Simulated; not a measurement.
# Sn (Im-3m): phonon calculation by linear response, by script

What are the phonon frequencies of Sn (Im-3m)? Wanted for Sn (Im-3m): a phonon calculation by linear response.

Program: an electronic-structure code, driven from Python. Level of theory: DFT PBEsol+D3(BJ), plane waves, PAW. These are calculated values, not measurements.

## Step 1: Starting point

Symmetry: Im-3m, No. 229, cubic system. The conventional cell has a = 3.789 Å, b = 3.789 Å, c = 3.789 Å, α = 90.00°, β = 90.00°, γ = 90.00°. Sn (site symmetry m-3m) is surrounded by 8 Sn at 3.28 Å.

No structure file is read: the coordinates are typed or built in the script.

## Step 2: Script

File sn.py:

```python
# -*- coding: utf-8 -*-
from pathlib import Path

import dft as az
import numpy as np

cell = (
    az.Lattice.of([-1.894652, 1.894652, 1.894652], [1.894652, -1.894652, 1.894652], [1.894652, 1.894652, -1.894652])
    .atom("Sn", [0.0, 0.0, 0.0])
)

model = (
    cell.calculation()
    .functional("PBEsol", dispersion="d3bj")
    .pseudopotentials("paw")
    .occupations("methfessel_paxton", width=0.1)
    .kpoints(12, 12, 12)
    .phonons("dfpt", points=[(0, 0, 0), (0.5, 0.5, 0), (0.5, 0, 0)])
)
out = model.run(runs_dir="runs")
ph = out.phonons

for q in ph.qpoints:
    print("q =", np.round(q.q_frac, 3), "1/cm:", " ".join(f"{w:.1f}" for w in q.omega_inv_cm))
```

## Step 3: The calls as engine input

The engine receives this input:

```yaml
crystal:
  lattice:
    - [-1.894652, 1.894652, 1.894652]
    - [1.894652, -1.894652, 1.894652]
    - [1.894652, 1.894652, -1.894652]
  atoms:
    - { symbol: Sn, position: [0.0, 0.0, 0.0] }
kpoints:
  mp_grid:
    grid: [12, 12, 12]
hamiltonian:
  xc: pbesol
  dispersion: d3bj
  pseudopotentials:
    kind: paw
scf:
  occupations:
    method: methfessel_paxton
    width: 0.1
phonons:
  method: dfpt
  qpoints:
    - [0.0, 0.0, 0.0]
    - [0.5, 0.5, 0.0]
    - [0.5, 0.0, 0.0]
```

## Step 4: Running it

Started as:

```sh
$ python sn.py
```

The program printed:

```text
DeckWarning: basis.ecutwfc = 420 eV, auto-derived from the records' recommended cutoffs: set by Sn (normal level)
RunWarning: eigensolver did not converge (k=57): 1 band(s) unlocked after 20 sweeps at ethr=1.00e-12 eV (lowest unlocked band 10, counted from 0; max residual 3.00e-5 eV among the unlocked bands, 3.00e-5 eV over every band); it also stands for any lines of [...]
q = [0. 0. 0.] 1/cm: 0.0 0.0 0.0
q = [0.5 0.5 0. ] 1/cm: 15.7 37.5 87.2
q = [0.5 0.  0. ] 1/cm: 15.7 37.5 87.2
```

(Warnings from the package without file and line, shortened.)

It took 45 s on 1 thread of Arm Neoverse V1, shared host; peak memory 0.71 GiB.

## Step 5: The run's own record

From the engine's report, whether the script printed it or not:

```csv
item,value
SCF cycles in all,8
k-points solved,72
plane waves,555
bands,11
valence electrons,14
free energy (eV),-5950.13556
Fermi level (eV),10.697
"lowest empty less highest filled level on the mesh, by band count (eV)",-10.405
```

## Step 6: Phonon frequencies

Frequencies in cm⁻¹ (negative: imaginary):

| q | frequencies |
| --- | --- |
| 0.000 0.000 0.000 | 0 0 0 |
| 0.500 0.500 0.000 | 16 38 87 |
| 0.500 0.000 0.000 | 16 37 87 |

## Step 7: Results

```
                       quantity          value
                    free energy  -5950.1356 eV
                gap on the mesh           none
              highest frequency        87 cm⁻¹
imaginary modes at these points           none
```

In words: All modes computed here are real. The highest lies at 87 cm⁻¹ (2.6 THz). The mesh shows no gap. Notes:
- The cell isn't relaxed first, so the values belong to this volume.
- This isn't the structure that Sn takes at ambient conditions.
- The structure is taken as given; imaginary modes can come from an unrelaxed or unstable start. Phonons of metals also depend on mesh and smearing. Whether this is the phase that is stable at ambient conditions was not tested.
